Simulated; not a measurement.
# In2O3: F on a O site

What does F on a O site do to the electrons of In2O3 (R-3c host)? The defect is relaxed in a supercell and its densities are compared with the perfect crystal's.

Program: an electronic-structure code. Level of theory: DFT PBE, scalar-relativistic, plane waves, PAW. These are calculated values, not measurements.

**1. The system as given**

The structure is trigonal, space group R-3c (No. 167). Conventional cell: a = 5.487 Å, b = 5.487 Å, c = 14.510 Å, α = 90.00°, β = 90.00°, γ = 120.00°. In (site symmetry 3) has 6 O at 2.12 to 2.26 Å in its first shell of neighbours. O (site symmetry 2) is surrounded by 4 In at 2.12 to 2.26 Å.

Structure file:

```cif
data_structure
_symmetry_space_group_name_H-M 'R-3c:H'
_symmetry_Int_Tables_number 167
_cell_length_a 5.4870
_cell_length_b 5.4870
_cell_length_c 14.5100
_cell_angle_alpha 90.000
_cell_angle_beta 90.000
_cell_angle_gamma 120.000
_cell_volume 378.33
loop_
_atom_site_label
_atom_site_type_symbol
_atom_site_symmetry_multiplicity
_atom_site_Wyckoff_symbol
_atom_site_fract_x
_atom_site_fract_y
_atom_site_fract_z
_atom_site_occupancy
In1 In 12 c 0.66667 0.33333 0.19064 1
O1 O 18 e 0.63133 0.66667 0.41667 1
```

The runs take a perfect supercell of 40 atoms; the defect goes to fractional position (0.601, 0.399, 0.750).

**2. The perfect supercell**

Input file input.yaml:

```yaml
crystal:
  lattice:
    - [-5.487, -3.167921, 4.836667]
    - [5.487, -3.167921, 4.836667]
    - [0.0, 6.335842, 4.836667]
  atoms:
    - { symbol: In, position: [0.35731, 0.35731, 0.35731] }
    - { symbol: In, position: [0.85731, 0.85731, 0.35731] }
    - { symbol: In, position: [0.85731, 0.35731, 0.85731] }
    - { symbol: In, position: [0.35731, 0.85731, 0.85731] }
    - { symbol: In, position: [0.14269, 0.14269, 0.14269] }
    - { symbol: In, position: [0.64269, 0.64269, 0.14269] }
    - { symbol: In, position: [0.64269, 0.14269, 0.64269] }
    - { symbol: In, position: [0.14269, 0.64269, 0.64269] }
    - { symbol: In, position: [0.64269, 0.64269, 0.64269] }
    - { symbol: In, position: [0.14269, 0.14269, 0.64269] }
    - { symbol: In, position: [0.14269, 0.64269, 0.14269] }
    - { symbol: In, position: [0.64269, 0.14269, 0.14269] }
    - { symbol: In, position: [0.85731, 0.85731, 0.85731] }
    - { symbol: In, position: [0.35731, 0.35731, 0.85731] }
    - { symbol: In, position: [0.35731, 0.85731, 0.35731] }
    - { symbol: In, position: [0.85731, 0.35731, 0.35731] }
    - { symbol: O, position: [0.601, 0.399, 0.75] }
    - { symbol: O, position: [0.101, 0.899, 0.75] }
    - { symbol: O, position: [0.101, 0.399, 0.25] }
    - { symbol: O, position: [0.601, 0.899, 0.25] }
    - { symbol: O, position: [0.75, 0.601, 0.399] }
    - { symbol: O, position: [0.25, 0.101, 0.399] }
    - { symbol: O, position: [0.25, 0.601, 0.899] }
    - { symbol: O, position: [0.75, 0.101, 0.899] }
    - { symbol: O, position: [0.399, 0.75, 0.601] }
    - { symbol: O, position: [0.899, 0.25, 0.601] }
    - { symbol: O, position: [0.899, 0.75, 0.101] }
    - { symbol: O, position: [0.399, 0.25, 0.101] }
    - { symbol: O, position: [0.399, 0.601, 0.25] }
    - { symbol: O, position: [0.899, 0.101, 0.25] }
    - { symbol: O, position: [0.899, 0.601, 0.75] }
    - { symbol: O, position: [0.399, 0.101, 0.75] }
    - { symbol: O, position: [0.25, 0.399, 0.601] }
    - { symbol: O, position: [0.75, 0.899, 0.601] }
    - { symbol: O, position: [0.75, 0.399, 0.101] }
    - { symbol: O, position: [0.25, 0.899, 0.101] }
    - { symbol: O, position: [0.601, 0.25, 0.399] }
    - { symbol: O, position: [0.101, 0.75, 0.399] }
    - { symbol: O, position: [0.101, 0.25, 0.899] }
    - { symbol: O, position: [0.601, 0.75, 0.899] }
basis:
  ecutwfc: 420
  fft_grid_basis: typed
kpoints:
  mp_grid: { grid: [3, 3, 3] }
hamiltonian:
  xc: pbe
  pseudopotentials: { kind: paw }
scf:
  occupations: { method: gaussian, width: 0.05 }
output:
  forces: true
  stress: false
  eigenvalues: true
  bader: false
  write_density: true
  volumetric_format: npy
```

On the command line:

```sh
$ dft run input.yaml --threads 4 --pin off --max-ram 10240MiB --backend cpu --events-out ev --progress --plain --runs-dir out
```

The log of the run, cut to the lines that bear on the results:

```text
Warning: RAYON_NUM_THREADS=4 ignored (pool sized by the plan → 4); use --threads N
[...]
Pseudopotentials: kind: paw
Pseudopotential: In, paw, valence charge 13, recommended cutoff 420 eV (normal), In.paw
Pseudopotential: O, paw, valence charge 6, recommended cutoff 420 eV (normal), O.paw
Functional definition: PBE
[...]
Crystal: 40 atoms, lattice volume = 504.437 Å³
Basis set: ecut = 420 eV, 9899 PW (Γ), exchange–correlation on 108×108×108 points (8 copies of the dense FFT grid, shifted against one another)
Bands: 216, of which v1, the nominal top of the filled ones, is band 176 counted from 1 (175 counted from 0)
Symmetry: 48 space group operations
Space group: R-3c (ITA 167), of the structure as read, at distance tolerance 8.0e-5 Å
[...]
SCF iter   6: F=-103185.182030 eV  HF=-103185.182030 eV  |F-HF|=3.67e-8  |Δ(HF+E_count)|=   3.56e-7  Δρ=2.01e-6  dr2=1.97e-8  ethr=2.84e-11  ⟨swp⟩=9.7  Hψ=5344  notcnv=0
[...]
SCF converged after 6 iterations
Free energy (F): -103185.182030 eV
[...]
E sigma→0 (E₀):  -103185.182030 eV
Fermi energy:    9.648022 eV
[...]
--- Forces (eV/Å), atoms counted from 1 ---
  atom   1  In     0.00000000     0.00000000     0.01971586
  atom   2  In     0.00000000     0.00000000     0.01971586
  atom   3  In     0.00000000     0.00000000     0.01971586
  atom   4  In     0.00000000     0.00000000     0.01971586
  atom   5  In    -0.00000000    -0.00000000    -0.01971586
  atom   6  In     0.00000000    -0.00000000    -0.01971586
  atom   7  In     0.00000000    -0.00000000    -0.01971586
  atom   8  In    -0.00000000    -0.00000000    -0.01971586
[...]
--- Band table (eV; the first three rows and the last of 6) ---
[...]
```

Wall time 11 s (4 threads of Arm Neoverse V1, shared host); peak memory 2.5 GiB.

**3. Relaxing the defect cell**

Atoms within 3.2 Å of the site are nudged at random by about 0.03 Å, and the nearest get small starting moments, so that symmetry and spin can break.

Input file input.yaml:

```yaml
crystal:
  lattice:
    - [-5.487, -3.167921, 4.836667]
    - [5.487, -3.167921, 4.836667]
    - [0.0, 6.335842, 4.836667]
  atoms:
    - { symbol: In, position: [0.35731, 0.35731, 0.35731] }
    - { symbol: In, position: [0.85731, 0.85731, 0.35731] }
    - { symbol: In, position: [0.85119995, 0.3579498846, 0.8595212671], spin: 0.5 }
    - { symbol: In, position: [0.35731, 0.85731, 0.85731] }
    - { symbol: In, position: [0.14269, 0.14269, 0.14269] }
    - { symbol: In, position: [0.64269, 0.64269, 0.14269] }
    - { symbol: In, position: [0.6519112894, 0.1427790453, 0.6368339031], spin: 0.5 }
    - { symbol: In, position: [0.14269, 0.64269, 0.64269] }
    - { symbol: In, position: [0.642323837, 0.6472691678, 0.6460801211], spin: 0.5 }
    - { symbol: In, position: [0.14269, 0.14269, 0.64269] }
    - { symbol: In, position: [0.14269, 0.64269, 0.14269] }
    - { symbol: In, position: [0.64269, 0.14269, 0.14269] }
    - { symbol: In, position: [0.85731, 0.85731, 0.85731] }
    - { symbol: In, position: [0.3560515366, 0.3575526801, 0.8603935519], spin: 0.5 }
    - { symbol: In, position: [0.35731, 0.85731, 0.35731] }
    - { symbol: In, position: [0.85731, 0.35731, 0.35731] }
    - { symbol: F, position: [0.5948042019, 0.3926483164, 0.7528112145], spin: 0.5 }
    - { symbol: O, position: [0.101, 0.899, 0.75] }
    - { symbol: O, position: [0.101, 0.399, 0.25] }
    - { symbol: O, position: [0.601, 0.899, 0.25] }
    - { symbol: O, position: [0.75, 0.601, 0.399] }
    - { symbol: O, position: [0.25, 0.101, 0.399] }
    - { symbol: O, position: [0.25, 0.601, 0.899] }
    - { symbol: O, position: [0.7504049122, 0.1012040477, 0.8935307103] }
    - { symbol: O, position: [0.399, 0.75, 0.601] }
    - { symbol: O, position: [0.9045530026, 0.2481285906, 0.6065261351] }
    - { symbol: O, position: [0.899, 0.75, 0.101] }
    - { symbol: O, position: [0.399, 0.25, 0.101] }
    - { symbol: O, position: [0.399, 0.601, 0.25] }
    - { symbol: O, position: [0.899, 0.101, 0.25] }
    - { symbol: O, position: [0.8989711549, 0.5986585267, 0.7517566566] }
    - { symbol: O, position: [0.3951396596, 0.1050967809, 0.7453925268] }
    - { symbol: O, position: [0.2475263617, 0.3957649496, 0.6004121699] }
    - { symbol: O, position: [0.75, 0.899, 0.601] }
    - { symbol: O, position: [0.7534082649, 0.3998293063, 0.1070461245] }
    - { symbol: O, position: [0.25, 0.899, 0.101] }
    - { symbol: O, position: [0.5958233831, 0.2480878501, 0.3974111752] }
    - { symbol: O, position: [0.101, 0.75, 0.399] }
    - { symbol: O, position: [0.101, 0.25, 0.899] }
    - { symbol: O, position: [0.598167935, 0.7542538881, 0.903526282] }
magnetization:
  spin_polarized: true
basis:
  ecutwfc: 420
  fft_grid_basis: typed
kpoints:
  mp_grid: { grid: [3, 3, 3] }
hamiltonian:
  xc: pbe
  pseudopotentials: { kind: paw }
scf:
  occupations: { method: gaussian, width: 0.05 }
output:
  forces: true
  stress: false
  eigenvalues: false
  bader: false
  write_density: false
  volumetric_format: npy
  populations: true
relax:
  adjacent_minimum: "off"
  max_steps: 30
  f_tol: 0.05
```

On the command line:

```sh
$ dft run input.yaml --threads 4 --pin off --max-ram 10240MiB --backend cpu --events-out ev --progress --plain --runs-dir out
```

The log of the run:

```text
settings of this run that can trade accuracy for cost: output.eigenvalues: false. Do not mix this run's numbers with those of runs without the same settings; the input reference describes each key
Warning: RAYON_NUM_THREADS=4 ignored (pool sized by the plan → 4); use --threads N
Engine: dft, aarch64-unknown-linux-gnu
[... 2 set-up lines as earlier in the session ...]
Pseudopotential: F, paw, valence charge 7, recommended cutoff 420 eV (normal), F.paw
[... 2 set-up lines as earlier in the session ...]
  parameter kappa = 0.804
  parameter beta = 0.06672455060314922
  exchange = pbe_x(kappa = kappa, mu = beta*pi^2/3)
  correlation = pbe_c(beta = beta)
Crystal: 40 atoms, lattice volume = 504.437 Å³
Basis set: ecut = 420 eV, 9899 PW (Γ), exchange–correlation on 108×108×108 points (8 copies of the dense FFT grid, shifted against one another)
Bands: 218, of which v1, the nominal top of the filled ones, is band 177 counted from 1 (176 counted from 0)
Symmetry: 1 space group operations
Space group: P1 (ITA 1), of the structure as read, at distance tolerance 8.0e-5 Å
Magnetic group: BNS 1.1 (UNI 1), of the structure as read, at distance tolerance 8.0e-5 Å
k-points: 14 of 27 (time reversal used)
Non-local potential: In, projectors of the file, l = 0: 2, l = 1: 2, l = 2: 2, l = 3: 2
Non-local potential: F, projectors of the file, l = 0: 2, l = 1: 2, l = 2: 1
Non-local potential: O, projectors of the file, l = 0: 2, l = 1: 2, l = 2: 1
PAW form: soft (Blöchl's): semilocal exchange-correlation on the pseudo side does not see the compensation charge
PAW one-centre angular grid: In, 590 points (default); XC on 64 Gauss nodes
PAW one-centre angular grid: F, 110 points (default); XC on 64 Gauss nodes
PAW one-centre angular grid: O, 110 points (default); XC on 64 Gauss nodes
Initial density: superposition of atomic densities (chi_scale 0.1, normalization cell, long waves kept (reshape's long-wave potential 0.27 eV rms))
Starting moments: Σ|m| = 2.5 μB on 5 of 40 sites
Initial wavefunctions: pseudopotential atomic-orbital guess
Functional: x = pbe(κ = 0.804, μ = 0.2195149727645171), c = pbe(β = 0.06672455060314922)
SCF iter   1: F=—  HF=-103438.231087 eV  |F-HF|=—  |Δ(HF+E_count)|=         —  Δρ=5.68e-2 (↑5.68e-2 ↓5.38e-2)  dr2=6.20e1  dr2_m=7.69e-1  M=0.152 μB ∫|m|=0.325 μB  β_m=0.30  ethr=3.10e-3  ⟨swp⟩=5.9  Hψ=22602  notcnv=0  defer=99
preconditioner: auto → Kerker (q_TF=auto, 2.571 Å⁻¹)  [metal: Δε(μ)=0.008 eV  Ē_g=17.093 eV  σ=0.050 eV  W_gap=0.09  n_scr=152 (ndim 8)  ℏωp=31.1 eV  f_vac=0.000  D(μ)=4.77/eV (n_scr^D=20)]
spin=Collinear: Kerker preconditioning applied to the charge; magnetization (m = ρ↑ − ρ↓) channel mixes plain (no charge-response kernel on spin).
SCF iter   2: F=—  HF=-103430.349277 eV  |F-HF|=—  |Δ(HF+E_count)|=    7.88e0  Δρ=3.00e-2 (↑2.75e-2 ↓3.00e-2)  dr2=1.73e1  dr2_m=4.43e-1  M=0.041 μB ∫|m|=0.181 μB  β_m=0.30  ethr=3.10e-3  ⟨swp⟩=2.0  Hψ=12140  notcnv=0  defer=992
preconditioner: auto → Resta (q_TF=auto, 2.571 Å⁻¹)  ε∞=4.4  [insulator: Δε(μ)=0.082 eV  Ē_g=16.959 eV  σ=0.050 eV  W_gap=0.73  n_scr=152 (ndim 8)  ℏωp=31.1 eV  f_vac=0.000  D(μ)=3.25/eV (n_scr^D=6)  ε∞_Penn≈4.4]
spin=Collinear: Resta preconditioning applied to the charge; magnetization (m = ρ↑ − ρ↓) channel mixes plain (no charge-response kernel on spin).
SCF iter   3: F=—  HF=-103427.154892 eV  |F-HF|=—  |Δ(HF+E_count)|=    3.19e0  Δρ=1.80e-2 (↑1.55e-2 ↓1.80e-2)  dr2=6.42e0  dr2_m=2.34e-1  M=0.032 μB ∫|m|=0.138 μB  β_m=0.30  ethr=3.10e-3  ⟨swp⟩=2.0  Hψ=7176  notcnv=0  defer=1008
SCF iter   4: F=—  HF=-103425.350670 eV  |F-HF|=—  |Δ(HF+E_count)|=    1.80e0  Δρ=8.67e-3 (↑8.02e-3 ↓8.67e-3)  dr2=7.24e-1  dr2_m=1.24e-1  M=0.032 μB ∫|m|=0.103 μB  β_m=0.30  ethr=1.82e-3  ⟨swp⟩=3.0  Hψ=11490  notcnv=0  defer=1020
[... 96 lines left out ...]
    - { symbol: In, position: [0.14000017098708656, 0.6419013807208085, 0.6419214934525943] }
    - { symbol: In, position: [0.6485689653838532, 0.65819843239108, 0.6384350119455628] }
    - { symbol: In, position: [0.13699243829989988, 0.13828347415623893, 0.6373597171173778] }
    - { symbol: In, position: [0.14435965870457265, 0.6399642831011401, 0.14233195864902742] }
    - { symbol: In, position: [0.6397931843918034, 0.14335907839670434, 0.14254623422091395] }
    - { symbol: In, position: [0.8612560015086781, 0.8629243949515398, 0.8632195077415076] }
    - { symbol: In, position: [0.3415035433453325, 0.3510396290151868, 0.8621817114746101] }
    - { symbol: In, position: [0.3597507223085938, 0.8553508436669786, 0.3580433277509062] }
    - { symbol: In, position: [0.856497792278095, 0.35997290272737964, 0.35815176431782925] }
    - { symbol: F, position: [0.5927580588892802, 0.4069489126379317, 0.7503637274827413] }
    - { symbol: O, position: [0.10381307833725784, 0.8956134151590922, 0.7500790081491959] }
    - { symbol: O, position: [0.10139262306831479, 0.39630008641168724, 0.2510572308834266] }
    - { symbol: O, position: [0.6035392099126757, 0.8984734376235274, 0.24964575222512664] }
    - { symbol: O, position: [0.7478990128712678, 0.6029546027870223, 0.3973819481318167] }
    - { symbol: O, position: [0.253240439952502, 0.10082078919824328, 0.3986721719561221] }
    - { symbol: O, position: [0.25031605847712274, 0.5996396359896823, 0.8970376041303352] }
    - { symbol: O, position: [0.7442932586468688, 0.10874408317832707, 0.8939662128987256] }
    - { symbol: O, position: [0.39989855982604516, 0.7491255125994127, 0.6032793919880933] }
    - { symbol: O, position: [0.8911615896641882, 0.25527961403931054, 0.6066593938688732] }
    - { symbol: O, position: [0.8989231899525236, 0.746859204128514, 0.10193343119538373] }
    - { symbol: O, position: [0.39682255778163167, 0.25198708043840046, 0.10326626068390812] }
    - { symbol: O, position: [0.39842552558668487, 0.6014975004759895, 0.2501184220089556] }
    - { symbol: O, position: [0.8954883767755868, 0.10445502863357753, 0.2503694421925994] }
    - { symbol: O, position: [0.8940695654241598, 0.5997495820596603, 0.752819748076904] }
    - { symbol: O, position: [0.3999039903633437, 0.10543014977577952, 0.7478617295926628] }
    - { symbol: O, position: [0.24640118169469727, 0.3958961448679112, 0.6056792890923015] }
    - { symbol: O, position: [0.764854682582889, 0.8985333232695123, 0.6000694389713304] }
    - { symbol: O, position: [0.7464977269239383, 0.3982455599103942, 0.09891858585989866] }
    - { symbol: O, position: [0.25098552864616064, 0.8960065109694482, 0.1028575618318266] }
    - { symbol: O, position: [0.6016043211430412, 0.2533664837744358, 0.4016867416464594] }
    - { symbol: O, position: [0.10372756353576862, 0.7487090886065699, 0.3975334145291953] }
    - { symbol: O, position: [0.10124191468480193, 0.2347099829034498, 0.9006495789712994] }
    - { symbol: O, position: [0.6036751388204356, 0.7534849205392741, 0.894856695503537] }
--- Löwdin populations: 40 sites ---
  site symbol       q [e]    m [muB]
     0     In     11.8399     0.0000
     1     In     11.8440    -0.0000
     2     In     11.8384     0.0000
     3     In     11.8441     0.0000
     4     In     11.8440    -0.0000
     5     In     11.8399     0.0000
     6     In     11.8383     0.0000
     7     In     11.8441     0.0000
     8     In     11.8208    -0.0000
     9     In     11.8445     0.0000
    10     In     11.8451    -0.0000
    11     In     11.8441    -0.0000
    12     In     11.8443     0.0000
    13     In     11.8206     0.0000
    14     In     11.8450    -0.0000
    15     In     11.8442    -0.0000
    16      F      7.4379    -0.0000
    17      O      6.7366     0.0000
    18      O      6.7438    -0.0000
    19      O      6.7439    -0.0000
    20      O      6.7431     0.0000
    21      O      6.7407    -0.0000
    22      O      6.7441     0.0000
    23      O      6.7391     0.0000
    24      O      6.7441     0.0000
    25      O      6.7391     0.0000
    26      O      6.7406    -0.0000
    27      O      6.7431     0.0000
    28      O      6.7419    -0.0000
    29      O      6.7461    -0.0000
    30      O      6.7381    -0.0000
    31      O      6.7382    -0.0000
    32      O      6.7418    -0.0000
    33      O      6.7484    -0.0000
    34      O      6.7422     0.0000
    35      O      6.7440     0.0000
    36      O      6.7421    -0.0000
    37      O      6.7439     0.0000
    38      O      6.7485    -0.0000
    39      O      6.7420    -0.0000
  spilling = 0.002962 (of n_electrons = 353.000000)
settings of this run that can trade accuracy for cost: output.eigenvalues: false. Do not mix this run's numbers with those of runs without the same settings; the input reference describes each key
```

Run time: 8.8 min. Hardware: 4 threads of Arm Neoverse V1, shared host; peak memory 3.6 GiB.

```
step  energy from step 1 (eV)  largest force component (eV/Å)
   1                    0.000                           1.971
   2                   -0.713                           0.484
   3                   -0.820                           0.033
   4                   -0.820                           0.034
```

(Continued in part 2 of 4.)
